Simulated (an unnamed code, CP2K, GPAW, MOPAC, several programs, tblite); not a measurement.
# LiHF2: cheap methods against density-functional theory, part 2 of 2

Aim: run LiHF2 through methods of unlike cost and see what each gets.

Several programs; a static lattice, no spin polarisation. Earlier steps stand in the parts before.

**6. coarse PBE (low cutoff and mesh, the unnamed code)**

input.yaml

```yaml
crystal:
  lattice:
    - [2.5291182365, -1.4676188111, -0.2569609561]
    - [2.5291182365, 1.4676188111, -0.2569609561]
    - [-2.927197469, 0.0, 4.6845778531]
  atoms:
    - { symbol: Li, position: [0.0, 0.0, 0.0] }
    - { symbol: H, position: [0.0, 0.0, 0.5] }
    - { symbol: F, position: [0.1734003524, 0.1734003524, 0.7597943795] }
    - { symbol: F, position: [0.8265996476, 0.8265996476, 0.2402056205] }
kpoints:
  mp_grid: { grid: [4, 4, 2] }
  band_path:
    path:
      - [0.0, 0.0, 0.0]
      - [0.3459423809, -0.3459423809, 0.0]
      - [0.6540576191, 0.3459423809, -1.0]
      - [0.5, 0.5, -1.0]
      - [0.5, 0.5, -0.5]
      - [0.6918293619, 0.3081706381, -0.5]
      - [0.3081706381, -0.3081706381, 0.5]
      - [0.0, 0.0, 0.5]
      - [0.5, 0.0, 0.0]
      - [0.0, 0.0625, 0.385417]
    npoints: 1
hamiltonian:
  xc: pbe
scf:
  occupations: { method: fermi_dirac, width: 0.02 }
  n_extra_bands: 5
output:
  forces: true
  stress: true
  eigenvalues: true
basis:
  ecutwfc: 260
```

Command:

```sh
$ dft run input.yaml --threads 2 --pin off --max-ram 2764MiB --backend cpu --events-out ev --progress --plain --runs-dir out
```

Log (excerpt; [...] marks lines left out):

```text
Warning: basis.ecutwfc = 260 eV is below the records' recommended 420 eV, and the density's cutoff is lower with it unless basis.ecutrho_ratio is high enough to keep the records' density cutoff: compare with a run at a higher cutoff
Warning: RAYON_NUM_THREADS=2 ignored (pool sized by the plan → 2); use --threads N
scf.n_extra_bands = 5 over 9 filled bands (N_el = 18.0): the run solves 14 bands
[...]
Pseudopotentials: kind: paw
Pseudopotential: Li, paw, valence charge 3, recommended cutoff 420 eV (normal), Li.paw
Pseudopotential: H, paw, valence charge 1, recommended cutoff 420 eV (normal), H.paw
Pseudopotential: F, paw, valence charge 7, recommended cutoff 420 eV (normal), F.paw
Functional definition: PBE
[...]
Crystal: 4 atoms, lattice volume = 32.568 Å³
Basis set: ecut = 260 eV, 299 PW (Γ), exchange–correlation on 32×32×60 points (8 copies of the dense FFT grid, shifted against one another)
Bands: 14, of which v1, the nominal top of the filled ones, is band 9 counted from 1 (8 counted from 0)
[...]
SCF iter   1: F=—  HF=-1836.735814 eV  |F-HF|=—  |Δ(HF+E_count)|=         —  Δρ=7.25e-2  dr2=4.34e-1  ethr=1.77e-3  ⟨swp⟩=5.9  Hψ=941  notcnv=0
[...]
SCF iter   7: F=-1836.597883 eV  HF=-1836.597883 eV  |F-HF|=7.75e-10  |Δ(HF+E_count)|=   1.11e-7  Δρ=2.01e-6  dr2=3.66e-10  ethr=5.56e-10  ⟨swp⟩=7.3  Hψ=822  notcnv=0
[...]
NSCF: frozen V_eff on 10 k-points
SCF converged after 7 iterations
Free energy (F): -1836.597883 eV
[...]
E sigma→0 (E₀):  -1836.597883 eV
Fermi energy:    3.343228 eV
[...]
--- Forces (eV/Å), atoms counted from 1 ---
  atom   1  Li     0.00000000     0.00000000     0.00000000
  atom   2  H      0.00000000     0.00000000     0.00000000
  atom   3  F      0.03144748     0.00000000     0.28466131
  atom   4  F     -0.03144748     0.00000000    -0.28466131
[...]
--- Stress (GPa, compression-positive) ---
        1.201712       0.000000       0.352928
        0.000000       1.229393       0.000000
        0.352930       0.000000       4.665097
  P = ⅓ Tr σ = 2.3654 GPa (23.654 kbar)
--- Band table (eV; the first three rows and the last of 14) ---
  k-point 0: bands = ["-41.3104", "-22.2534", "-20.8059", "-6.4783", "-1.2425", "-1.2419", "-1.0780", "-0.9733", "-0.9728", "7.5954", "12.4349", "16.5702", "17.9670", "19.6113"]
[...]
```

Wall time 0.43 s (2 threads of Arm Neoverse V1, shared host); peak memory 0.23 GiB.

Gap 8.46 eV; pressure 2.4 GPa.

Further single points at scaled volumes (the reference cell, shape and fractional coordinates held; logs not shown):

```csv
volume (Å³/atom),"energy (meV/atom, from the lowest)"
7.49,86.5
7.82,36.0
8.14,0.0
8.47,13.0
8.79,50.8
9.12,88.6
```

No fit is made from these points.

**7. GLLB-SC (model potential, GPAW 26.7.0)**

GLLB-SC adds a derivative discontinuity to the Kohn-Sham gap; it has no energy to relax with.

run.py

```python
import json
from ase import Atoms
from gpaw import GPAW, PW, FermiDirac

atoms = Atoms(['Li', 'H', 'F', 'F'],
              cell=[[2.529118, -1.467619, -0.256961], [2.529118, 1.467619, -0.256961], [-2.927197, -0.0, 4.684578]],
              scaled_positions=[[0.0, 0.0, 0.0], [-0.0, -0.0, 0.5], [0.1734, 0.1734, 0.759794], [0.8266, 0.8266, 0.240206]],
              pbc=True)
calc = GPAW(mode=PW(400), xc='GLLBSC', kpts={'size': (8, 8, 4), 'gamma': True},
            occupations=FermiDirac(0.02), maxiter=100, legacy_gpaw=True, txt='gpaw.txt')
atoms.calc = calc
res = {'energy': atoms.get_potential_energy(force_consistent=True)}
res['electrons'] = calc.get_number_of_electrons()
res['k'] = calc.get_ibz_k_points().tolist()
res['levels'] = [calc.get_eigenvalues(kpt=i).tolist() for i in range(len(res['k']))]
points = [[0.0, 0.0, 0.0], [0.345942, -0.345942, 0.0], [0.654058, 0.345942, -1.0], [0.5, 0.5, -1.0], [0.5, 0.5, -0.5], [0.691829, 0.308171, -0.5], [0.308171, -0.308171, 0.5], [0.0, 0.0, 0.5], [0.5, 0.0, 0.0], [0.0, 0.0625, 0.385417]]
bands = calc.fixed_density(kpts=points, symmetry='off', nbands=round(res['electrons']) // 2 + 6, convergence={'bands': -2}, txt='bands.txt')
res['points'] = [bands.get_eigenvalues(kpt=i).tolist() for i in range(len(points))]
homo, lumo = bands.get_homo_lumo()
potential = calc.hamiltonian.xc.response.calculate_discontinuity_potential(homo, lumo)
res['discontinuity'] = bands.hamiltonian.xc.response.calculate_discontinuity(potential)
json.dump(res, open('results.json', 'w'))
print('free energy (eV):', round(res['energy'], 5))
```

Command:

```sh
$ python run.py
```

Log (excerpt; [...] marks lines left out):

```text
[...]
  mode: {ecut: 400.0,
[...]
    cutoffs:
[...]
  Cutoff energy: 400.000 eV
[...]
  Total Charge: 0.000000
[...]
Number of atoms: 4
[...]
Number of bands in calculation: 13
Number of valence electrons: 16
[...]
iter:   1   -17.832063
[...]
iter:  14   -15.933797c  -7.50c -4.80c
Converged after 14 iterations.
Dipole moment: (-0.000000, -0.000000, -0.000000) |e|*Ang
Energy contributions relative to reference atoms: (reference = -5624.085727)
Kinetic:        +14.675354
Potential:      -12.176159
External:        +0.000000
XC:             -18.771812
Entropy (-ST):   -0.000000
Local:           +0.338820
SIC:             +0.000000
--------------------------
Free energy:    -15.933797
Extrapolated:   -15.933797
GLLBSC response reference energy: -6.49277 eV (from HOMO)
[...]
 Kpt  Band  Eigenvalues  Occupancy
  0     6     -6.70236    2.00000
  0     7     -6.49298    2.00000
  0     8      3.81936    0.00000
  0     9      9.14495    0.00000
  1     6     -6.61172    2.00000
  1     7     -6.61127    2.00000
  1     8      4.36044    0.00000
  1     9      8.40345    0.00000
Fermi level: -4.12388
Gap: 10.312 eV
Transition (v -> c):
  (s=0, k=0, n=7, [0.00, 0.00, 0.00]) -> (s=0, k=0, n=8, [0.00, 0.00, 0.00])
No difference between direct/indirect transitions
free energy (eV): -15.9338
```

Kohn-Sham gap 10.31 eV; with the derivative discontinuity of 3.95 eV the gap is 14.26 eV.

**8. r2SCAN (plane waves, the unnamed code)**

input.yaml, as its differences from that of step 6:

```diff
@@ -11,3 +11,3 @@
 kpoints:
-  mp_grid: { grid: [4, 4, 2] }
+  mp_grid: { grid: [10, 10, 6] }
   band_path:
@@ -26,5 +26,5 @@
 hamiltonian:
-  xc: pbe
+  xc: r2scan
 scf:
-  occupations: { method: fermi_dirac, width: 0.02 }
+  occupations: { method: fixed }
   n_extra_bands: 5
@@ -34,3 +34 @@
   eigenvalues: true
-basis:
-  ecutwfc: 260
```

Command:

```sh
$ dft run input.yaml --threads 2 --pin off --max-ram 2764MiB --backend cpu --events-out ev --progress --plain --runs-dir out
```

Log (excerpt; [...] marks lines left out):

```text
Warning: RAYON_NUM_THREADS=2 ignored (pool sized by the plan → 2); use --threads N
scf.n_extra_bands = 5 over 9 filled bands (N_el = 18.0): the run solves 14 bands
[...]
Pseudopotentials: kind: paw
Pseudopotential: Li, paw, valence charge 3, recommended cutoff 500 eV (meta_gga), Li.paw
Pseudopotential: H, paw, valence charge 1, recommended cutoff 500 eV (meta_gga), H.paw
Pseudopotential: F, paw, valence charge 7, recommended cutoff 500 eV (meta_gga), F.paw
Functional definition: r2SCAN
[...]
Crystal: 4 atoms, lattice volume = 32.568 Å³
Basis set: ecut = 500 eV, 861 PW (Γ), exchange–correlation on 96×96×180 points (64 copies of the dense FFT grid, shifted against one another)
Bands: 14, of which v1, the nominal top of the filled ones, is band 9 counted from 1 (8 counted from 0)
Symmetry: 4 space group operations
Space group: C2/m (ITA 12), of the structure as read, at distance tolerance 3.2e-5 Å
[...]
SCF iter   6: F=-1844.624956 eV  HF=-1844.624956 eV  |F-HF|=1.81e-8  |Δ(HF+E_count)|=   4.85e-7  Δρ=1.54e-5  dr2=2.76e-8  dr2_τ=3.47e-9  ethr=5.56e-10  ⟨swp⟩=8.3  Hψ=13397  notcnv=0
[...]
NSCF: frozen V_eff on 10 k-points
SCF converged after 6 iterations
Free energy (F): -1844.624956 eV
[...]
E sigma→0 (E₀):  -1844.624956 eV
Fermi energy:    -1.432879 eV
[...]
--- Forces (eV/Å), atoms counted from 1 ---
  atom   1  Li     0.00000000     0.00000000     0.00000000
  atom   2  H      0.00000000     0.00000000     0.00000000
  atom   3  F     -0.00280033     0.00000000    -0.02543618
  atom   4  F      0.00280033     0.00000000     0.02543618
[...]
--- Stress (GPa, compression-positive) ---
        0.892764       0.000000      -0.035530
        0.000000       0.900685       0.000000
       -0.035530       0.000000       0.556642
  P = ⅓ Tr σ = 0.7834 GPa (7.834 kbar)
--- Band table (eV; the first three rows and the last of 172) ---
  k-point 0: bands = ["-42.8919", "-23.6957", "-22.2164", "-7.2855", "-1.8473", "-1.8473", "-1.6421", "-1.6419", "-1.6246", "7.8020", "12.8949", "16.9770", "18.4161", "20.4326"]
[...]
```

Run time: 6.1 s. Hardware: 2 threads of Arm Neoverse V1, shared host; peak memory 0.46 GiB.

Gap 9.23 eV; pressure 0.8 GPa.

**9. The ladder**

Run the same way but not shown above: PM6, PBE/single-zeta, PBE/SZV, PBE.

Gap and time are those of the single point on the reference cell; the volume comes from each method's relaxation, or else from its energy curve; the modulus is at fixed shape. Times are rough (shared host). GLLB-SC's gap includes its derivative discontinuity.

```csv
method,kind,gap (eV),volume (Å³/atom),B₀ (GPa),atoms computed,CPU time
PM6,semi-empirical,11.90,–,–,96,–
PM7,semi-empirical,9.94,–,–,96,–
GFN1-xTB (tblite),tight binding,3.30,8.18,62,96,–
GFN2-xTB (tblite),tight binding,6.19,–,–,96,–
PBE/DZVP,small basis,8.50,8.74,67,4,–
PBE/single-zeta,small basis,6.81,–,–,4,–
PBE/SZV,small basis,7.50,–,–,4,–
coarse PBE,low cutoff and mesh,8.46,–,–,4,0.71 s
GLLB-SC,model potential,14.26,–,–,4,–
PBE,plane waves,8.46,–,–,4,5.5 s
r2SCAN,plane waves,9.23,–,–,4,12 s
```

**10. Results**

The summary covers parts 1 to 2.

```
                                      quantity                                         value
                                        r2SCAN                                   gap 9.23 eV
gap: nearest and farthest of the other methods  PM7 (+0.71 eV), GFN1-xTB (tblite) (-5.93 eV)
```

What this shows: Among the 9 methods compared for the gap (full PBE left aside), PM7 is nearest to r2SCAN and GFN1-xTB (tblite) farthest. A minimal basis or a coarse cutoff and mesh shifts results by its own error, so closeness to r2SCAN can be chance. Cluster runs see only the k-points that fold onto the zone centre, so their gaps can miss the band edges. GLLB-SC is compared with its derivative discontinuity added. No r2SCAN modulus is at hand, so moduli aren't ranked. r2SCAN is a yardstick, not the truth: it usually gives gaps below the measured ones.
